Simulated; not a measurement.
# KNb2W2: from a guess to a relaxed structure, part 2 of 4

Where does this trial cell of KNb2W2 go when cell and atoms are let free?

DFT PBE, scalar-relativistic, plane waves, PAW.

## Step 4: Spin check on a coarse mesh

Contents of input.yaml:

```yaml
crystal:
  lattice:
    - [4.2033539739, 0.0, 0.0]
    - [0.0, 4.2033539739, 0.0]
    - [0.0, 0.0, 6.7347728808]
  atoms:
    - { symbol: K, position: [0.0, 0.0, 0.0] }
    - { symbol: Nb, position: [0.5, 0.5, 0.7318117334], spin: 1.0 }
    - { symbol: Nb, position: [0.5, 0.5, 0.2681882666], spin: 1.0 }
    - { symbol: W, position: [0.5, 0.0, 0.5] }
    - { symbol: W, position: [0.0, 0.5, 0.5] }
basis:
  ecutwfc: 420
kpoints:
  mp_grid: { grid: [4, 4, 4] }
hamiltonian:
  xc: pbe
scf:
  occupations: { method: gaussian, width: 0.1 }
  lower_state_search: "off"
output:
  forces: true
  stress: true
  eigenvalues: true
  populations: true
magnetization:
  spin_polarized: true
```

Started as:

```bash
$ dft run input.yaml --threads 1 --pin off --max-ram 2560MiB --backend cpu --events-out ev --progress --plain --runs-dir out
```

What it wrote, shortened:

```text
[...]
SCF converged after 20 iterations
Magnetization: -0.0006 μB (31.4997 up, 31.5003 down)
Absolute magnetization: 0.0006 μB (∫|ρ↑−ρ↓|, with the PAW one-centre terms)
Spin contamination: 0.0000 ħ² per cell (⟨S²⟩ above its minimum at these occupations)
[...]
        0.000000       0.006505       0.000000
        0.000000       0.000000       0.318105
  P = ⅓ Tr σ = 0.1104 GPa (1.104 kbar)
--- Band table (eV; the first three rows and the last of 36) ---
[...]
--- Löwdin populations: 5 sites ---
  site symbol       q [e]    m [muB]
     0      K      8.5371    -0.0000
     1     Nb     13.2309    -0.0002
     2     Nb     13.2309    -0.0002
     3      W     13.8407    -0.0000
     4      W     13.8407    -0.0000
  spilling = 0.005074 (of n_electrons = 63.000000)
```

Wall time 18 s (1 thread of Intel Xeon 6975P-C (Granite Rapids), shared host); peak memory 0.52 GiB.

By site:

```csv
atom,Löwdin electrons
K1,8.54
Nb2,13.23
Nb3,13.23
W4,13.84
W5,13.84
```

The Löwdin counts miss 0.32 of the 63 electrons, which the atomic orbitals do not span, so they are no charges.

The same cell is solved with trial moments on Nb. The largest site moment that stays is 0.00 μB and the cell's total 0.00 μB. The workflow keeps spin only above 0.25 μB on a site, so the next run goes without spin.

(Part 2 of 4 ends here.)
